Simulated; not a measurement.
# CH₆MgOSSi: single points with varied inputs, part 2 of 2

Gaussian basis; the settings change from run to run. Earlier steps stand in the parts before.

**7. wB97X/6-31G**

Options: unrestricted orbitals, a point charge of 1.00 e beside it.

The input, in.yaml:

```yaml
crystal:
  periodic: [false, false, false]
  atoms:
    - {symbol: C, position_ang: [0.419754, -0.981535, 3.021277]}
    - {symbol: S, position_ang: [1.073009, -1.917172, 1.593590]}
    - {symbol: Mg, position_ang: [0.425128, -0.675502, -0.201795]}
    - {symbol: O, position_ang: [-0.088939, 0.307673, -1.605232]}
    - {symbol: Si, position_ang: [-0.547306, 1.186928, -2.876331]}
    - {symbol: H, position_ang: [0.853466, 0.015756, 3.088737]}
    - {symbol: H, position_ang: [0.703612, -1.535781, 3.915678]}
    - {symbol: H, position_ang: [-0.667164, -0.908444, 2.998621]}
    - {symbol: H, position_ang: [-2.032421, 1.325600, -2.933962]}
    - {symbol: H, position_ang: [0.030050, 2.562373, -2.822206]}
    - {symbol: H, position_ang: [-0.103790, 0.563107, -4.157675]}
basis:
  gaussian: {orbitals: 6-31G, point_charges: [{charge: 1.00, position_ang: [5.573, 0.174, 0.467]}]}
magnetization: {spin_polarized: true, initial_magnetization: 0}
hamiltonian: {xc: {name: wB97X}}
output: {forces: true}
```

On the command line:

```sh
dft run in.yaml --threads 2 --pin off --events-out ev --progress --plain --max-ram 32768MiB --backend cpu
```

The log of the run, cut to the lines that bear on the results:

```text
Functional definition: wB97X
  name "wB97X"
  cite "Chai & Head-Gordon, J. Chem. Phys. 128, 084106 (2008) doi:10.1063/1.2834918"
  cite "Becke, J. Chem. Phys. 107, 8554 (1997) doi:10.1063/1.475007"
[...]
  # The coefficients of nought are those of the uniform gas.
[...]
      + exact_x_lr(omega)
[...]
      + integral(e_c_pw_opposite_spin*poly(b97_u_opposite, 1, cos1, cos2, cos3, cos4))
808 factors; integrals over basis functions are off by at most 2.0e-4 eV
327 factors; integrals over basis functions are off by at most 3.0e-5 eV
[...]
mean field -27336.93040896 eV, -1004.6136628925 hartree, gradient 4.5e-5 eV, S^2 0.000000; 0 other end points of the search recorded, 0 dependent functions left out
[...]
reference -27336.93036490 eV, -1004.6136612733 hartree; 31, 31 occupied and 38, 38 virtual orbitals, 808 factors
Total energy: -27336.93036490 eV, -1004.6136612733 hartree
[...]
Atom 1 at     1.073009    -1.917172     1.593590 Å, force     0.823905    -0.586266    -0.586703 eV/Å
Atom 2 at     0.425128    -0.675502    -0.201795 Å, force    -0.762318     0.320858    -0.838541 eV/Å
Atom 3 at    -0.088939     0.307673    -1.605232 Å, force     1.269245    -1.775261     2.684127 eV/Å
Atom 4 at    -0.547306     1.186928    -2.876331 Å, force    -1.012900     1.404982    -2.135909 eV/Å
Atom 5 at     0.853466     0.015756     3.088737 Å, force    -0.032818     0.072202     0.052575 eV/Å
Atom 6 at     0.703612    -1.535781     3.915678 Å, force    -0.058932     0.034101     0.042455 eV/Å
Atom 7 at    -0.667164    -0.908444     2.998621 Å, force    -0.031041    -0.008141    -0.000774 eV/Å
Atom 8 at    -2.032421     1.325600    -2.933962 Å, force    -0.195460     0.036728    -0.014890 eV/Å
Atom 9 at     0.030050     2.562373    -2.822206 Å, force     0.152303     0.259416     0.014471 eV/Å
Atom 10 at    -0.103790     0.563107    -4.157675 Å, force     0.117179    -0.094406    -0.217391 eV/Å
Dipole moment:    -0.391857     0.254769     0.124247 e Å
```

It took 9 s on 2 threads of AMD EPYC 7R13, shared host.

Largest force 3.459 eV/Å, dipole 2.32 D, ⟨S²⟩ 0.000.

**8. PBE0-DH/cc-pVTZ**

This run has charge +1, multiplicity 2, coordinates scaled by 0.92.

The input, in.yaml:

```yaml
crystal:
  periodic: [false, false, false]
  atoms:
    - {symbol: C, position_ang: [0.386174, -0.903012, 2.779575]}
    - {symbol: S, position_ang: [0.987168, -1.763799, 1.466103]}
    - {symbol: Mg, position_ang: [0.391118, -0.621462, -0.185652]}
    - {symbol: O, position_ang: [-0.081824, 0.283059, -1.476813]}
    - {symbol: Si, position_ang: [-0.503522, 1.091974, -2.646225]}
    - {symbol: H, position_ang: [0.785189, 0.014495, 2.841638]}
    - {symbol: H, position_ang: [0.647323, -1.412919, 3.602424]}
    - {symbol: H, position_ang: [-0.613791, -0.835769, 2.758731]}
    - {symbol: H, position_ang: [-1.869828, 1.219552, -2.699245]}
    - {symbol: H, position_ang: [0.027646, 2.357383, -2.596430]}
    - {symbol: H, position_ang: [-0.095487, 0.518058, -3.825061]}
basis:
  gaussian: {orbitals: cc-pVTZ}
total_charge: 1
magnetization: {spin_polarized: true, initial_magnetization: 1}
hamiltonian: {xc: {name: PBE0-DH}}
```

Same command.

The log of the run, cut to the lines that bear on the results:

```text
Functional definition: PBE0-DH
  name "PBE0-DH"
  cite "Brémond & Adamo, J. Chem. Phys. 135, 024106 (2011) doi:10.1063/1.3604569"
  cite "Perdew, Burke & Ernzerhof, Phys. Rev. Lett. 77, 3865 (1996) doi:10.1103/PhysRevLett.77.3865"
[...]
1388 factors; integrals over basis functions are off by at most 1.2e-3 eV
[...]
mean field -27315.41386554 eV, -1003.8229445060 hartree, gradient 8.8e-6 eV, S^2 0.756908; 4 other end points of the search recorded, 0 dependent functions left out
13 core orbitals not correlated: weight in the atoms' cores, before any rotation towards them, 1.000 or more for the frozen orbitals, at most 0.000 for the correlated occupied ones
reference -27315.41389419 eV, -1003.8229455591 hartree; 18, 17 occupied and 215, 216 virtual orbitals, 1388 factors
second order -24.17057568 eV of doubles, -0.00000000 eV of singles
Total energy: -27318.43521615 eV, -1003.9339770932 hartree
```

It took 24 s on 2 threads of AMD EPYC 7R13, shared host; peak memory 0.94 GiB.

⟨S²⟩ 0.757.

**9. wPBEh/ANO-RCC-VTZP**

Options: charge +1, multiplicity 2.

The input, in.yaml:

```yaml
crystal:
  periodic: [false, false, false]
  atoms:
    - {symbol: C, position_ang: [0.419754, -0.981535, 3.021277]}
    - {symbol: S, position_ang: [1.073009, -1.917172, 1.593590]}
    - {symbol: Mg, position_ang: [0.425128, -0.675502, -0.201795]}
    - {symbol: O, position_ang: [-0.088939, 0.307673, -1.605232]}
    - {symbol: Si, position_ang: [-0.547306, 1.186928, -2.876331]}
    - {symbol: H, position_ang: [0.853466, 0.015756, 3.088737]}
    - {symbol: H, position_ang: [0.703612, -1.535781, 3.915678]}
    - {symbol: H, position_ang: [-0.667164, -0.908444, 2.998621]}
    - {symbol: H, position_ang: [-2.032421, 1.325600, -2.933962]}
    - {symbol: H, position_ang: [0.030050, 2.562373, -2.822206]}
    - {symbol: H, position_ang: [-0.103790, 0.563107, -4.157675]}
basis:
  gaussian: {orbitals: ANO-RCC-VTZP}
total_charge: 1
magnetization: {spin_polarized: true, initial_magnetization: 1}
hamiltonian: {xc: {name: wPBEh}}
```

The command is unchanged.

The log of the run, cut to the lines that bear on the results:

```text
Functional definition: wPBEh
  name "wPBEh"
  cite "Heyd, Scuseria & Ernzerhof, J. Chem. Phys. 118, 8207 (2003) doi:10.1063/1.1564060"
  cite "Krukau, Vydrov, Izmaylov & Scuseria, J. Chem. Phys. 125, 224106 (2006) doi:10.1063/1.2404663"
  cite "Heyd & Scuseria, J. Chem. Phys. 120, 7274 (2004) doi:10.1063/1.1668634"
  cite "Ernzerhof & Perdew, J. Chem. Phys. 109, 3313 (1998) doi:10.1063/1.476928"
  cite "Perdew, Burke & Ernzerhof, Phys. Rev. Lett. 77, 3865 (1996) doi:10.1103/PhysRevLett.77.3865"
  parent pbe
[...]
1880 factors; their error is unknown
149 factors; integrals over basis functions are off by at most 1.4e-6 eV
[...]
mean field -27380.83725137 eV, -1006.2272095896 hartree, gradient 5.7e-6 eV, S^2 0.756329; 6 other end points of the search recorded, 0 dependent functions left out
reference -27380.83732814 eV, -1006.2272124110 hartree; 31, 30 occupied and 215, 216 virtual orbitals, 1880 factors
Total energy: -27380.83732814 eV, -1006.2272124110 hartree
Relativity: scalar
```

Run time: 96 s. Hardware: 2 threads of AMD EPYC 7R13, shared host; peak memory 1.8 GiB.

⟨S²⟩ 0.756.

**10. r2SCAN0/STO-3G**

This run has D3(BJ) dispersion.

in.yaml: that of step 9 with these lines changed.

```diff
@@ -15,5 +15,4 @@
 basis:
-  gaussian: {orbitals: ANO-RCC-VTZP}
-total_charge: 1
-magnetization: {spin_polarized: true, initial_magnetization: 1}
-hamiltonian: {xc: {name: wPBEh}}
+  gaussian: {orbitals: STO-3G}
+hamiltonian: {xc: {name: r2SCAN0}, dispersion: d3bj}
+output: {forces: true}
```

Launched as before.

The log of the run, cut to the lines that bear on the results:

```text
Warning: the engine holds no damping parameters fitted to this dispersion correction and functional, so the run takes those fitted to r2scan0 beside the three-body term, which d3bj leaves out (hamiltonian.dispersion, under Limitations)
Functional definition: r2SCAN0
  name "r2SCAN0"
  cite "Bursch, Neugebauer, Ehlert & Grimme, J. Chem. Phys. 156, 134105 (2022) doi:10.1063/5.0086040"
  cite "Furness, Kaplan, Ning, Perdew & Sun, J. Phys. Chem. Lett. 11, 8208 (2020) doi:10.1021/acs.jpclett.0c02405"
  cite "Furness, Kaplan, Ning, Perdew & Sun, J. Phys. Chem. Lett. 11, 9248 (2020) doi:10.1021/acs.jpclett.0c03077"
  parent r2scan
[...]
501 factors; integrals over basis functions are off by at most 1.5e-4 eV
[...]
mean field -27017.14374159 eV, -992.8617196255 hartree, gradient 6.0e-5 eV, S^2 0.000000; 0 other end points of the search recorded, 0 dependent functions left out
[...]
reference -27017.14374798 eV, -992.8617198605 hartree; 31, 31 occupied and 12, 12 virtual orbitals, 501 factors
[...]
Atom 0 at     0.419754    -0.981535     3.021277 Å, force     0.454467    -0.639321    -1.110804 eV/Å
Atom 1 at     1.073009    -1.917172     1.593590 Å, force    -0.582285     1.091529    -1.363602 eV/Å
Atom 2 at     0.425128    -0.675502    -0.201795 Å, force    -0.411539     0.739335    -0.631256 eV/Å
Atom 3 at    -0.088939     0.307673    -1.605232 Å, force     0.837216    -1.599658     2.263255 eV/Å
Atom 4 at    -0.547306     1.186928    -2.876331 Å, force    -0.117720     0.227578    -0.339164 eV/Å
Atom 5 at     0.853466     0.015756     3.088737 Å, force    -0.082441     0.297656     0.191695 eV/Å
Atom 6 at     0.703612    -1.535781     3.915678 Å, force    -0.066533     0.086885     0.230943 eV/Å
Atom 7 at    -0.667164    -0.908444     2.998621 Å, force    -0.242439     0.200425     0.182227 eV/Å
Atom 8 at    -2.032421     1.325600    -2.933962 Å, force     1.006589    -0.024298    -0.066908 eV/Å
Atom 9 at     0.030050     2.562373    -2.822206 Å, force    -0.444277    -0.894185    -0.145636 eV/Å
Atom 10 at    -0.103790     0.563107    -4.157675 Å, force    -0.351036     0.514055     0.789251 eV/Å
Dipole moment:    -0.012184     0.014834     0.052540 e Å
```

Run time: 1.9 s. Hardware: 2 threads of AMD EPYC 7R13, shared host.

Largest force 2.895 eV/Å, dipole 0.27 D.

**11. All runs side by side**

```csv
level,charge,multiplicity,geometry,functions,energy (eV),time
B2GP-PLYP/def2-SVP,0,3,shaken,112,-27307.755,18 s
CCSD(T)/6-31G,0,1,shaken,69,-27281.242,7 s
BHLYP/aug-pcseg-2,0,1,relaxed,358,-27343.783,20 s
r2SCAN0/def2-SVP,1,2,relaxed,112,-27318.869,30 s
B3LYP5/cc-pVTZ-DK,0,1,relaxed,246,-27396.733,32 s
wB97X/6-31G,0,1,"relaxed, point charge",69,-27336.930,9 s
PBE0-DH/cc-pVTZ,1,2,scaled,246,-27318.435,24 s
wPBEh/ANO-RCC-VTZP,1,2,relaxed,246,-27380.837,96 s
r2SCAN0/STO-3G,0,1,relaxed,43,-27017.221,1.9 s
```

**12. Results**

This closing draws on all 2 parts.

| quantity | value |
| --- | --- |
| runs | 9 |
| quickest | r2SCAN0/STO-3G, 1.9 s |
| slowest | wPBEh/ANO-RCC-VTZP, 96 s |
| spread of total energies, same state and geometry | 379.5 eV |
| dipole, same state and geometry | 0.27 to 1.59 D |

In words: Run time spans a factor of 52, from r2SCAN0/STO-3G to wPBEh/ANO-RCC-VTZP. The jobs differ in tasks and options as well as level. Total energies at one charge and spin differ by 380 eV between levels, so only differences within one level mean anything. Some of these runs are scalar-relativistic and others not, which shifts the totals of all-electron atoms past neon by eV; core potentials, where a basis has them, take the core out of the total altogether. 
